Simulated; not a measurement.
# AlGaN2: the cost of one run

Program: an electronic-structure code. Level of theory: DFT r2SCAN, scalar-relativistic, plane waves, PAW. These are calculated values, not measurements.

1 further run of the same task is left out (set aside as unsound or not needed). Runs told in other sessions of the task aren't counted.

### Step 1. The system as given

It takes space group P3m1 (No. 156, trigonal). Conventional cell: a = 3.143 Å, b = 3.143 Å, c = 5.093 Å, α = 90.00°, β = 90.00°, γ = 120.00°. Al (site symmetry 3m) has 4 N at 1.89 to 1.90 Å in its first shell of neighbours. Around Ga (site symmetry 3m) lie 4 N at 1.93 to 1.96 Å. N (site symmetry 3m) is surrounded by 3 Al at 1.90 Å and 1 Ga at 1.96 Å. N (site symmetry 3m) has 1 Al at 1.89 Å and 3 Ga at 1.93 Å in its first shell of neighbours.

As a file:

```
CELL_PARAMETERS angstrom
3.14336 0.00000 0.00000
-1.57168 2.72223 0.00000
0.00000 0.00000 5.09305
ATOMIC_POSITIONS crystal
Al 0.00000 0.00000 0.99931
Ga 0.66667 0.33333 0.49730
N 0.66667 0.33333 0.11220
N 0.00000 0.00000 0.62758
```

It goes back to an entry of the Materials Project, which need not be the stable form.

This cell was relaxed beforehand with the same method: volume 10.90 Å³/atom, gap on the mesh 3.39 eV.

### Step 2. The reference cell

Reference values: F = -5104.8411 eV; pressure 0.00 GPa; largest force 0.003 eV/Å; gap on the mesh 3.39 eV. It was computed beforehand with the settings of the runs below.

### Step 3. The scan: a one-atom displacement scan

Atom 3 (N) is moved by x along the Cartesian unit vector (-0.826, -0.477, -0.302); the cell and all other atoms stay fixed. Forces below are components along that vector, summed over the moved atoms. In a periodic cell its images move with it.

### Step 4. Point x = -0.600 Å

Input file input.yaml:

```yaml
crystal:
  lattice:
    - [3.14336409, 0.0, 0.0]
    - [-1.571682045, 2.7222331553, 0.0]
    - [0.0, 0.0, 5.0930501115]
  atoms:
    - { symbol: Al, position: [0.0, 0.0, 0.9993125558] }
    - { symbol: Ga, position: [0.6666666667, 0.3333333333, 0.4973012055] }
    - { symbol: "N", position: [0.8767812788, 0.4383906394, 0.1477843443] }
    - { symbol: "N", position: [0.0, 0.0, 0.6275821489] }
basis:
  ecutwfc: 500
kpoints:
  mp_grid: { grid: [12, 12, 6] }
hamiltonian:
  xc: r2scan
scf:
  occupations: { method: gaussian, width: 0.05 }
output:
  forces: true
  stress: true
  eigenvalues: true
```

On the command line:

```sh
> dft run input.yaml --threads 1 --pin off --max-ram 2560MiB --backend cpu --events-out ev --progress --plain --runs-dir out
```

Q: Estimate wall time and peak memory on 1 thread of Intel Xeon at 2.50GHz (Skylake/Cascade Lake), shared host.

About 58 s, with a peak of 0.63 GiB.
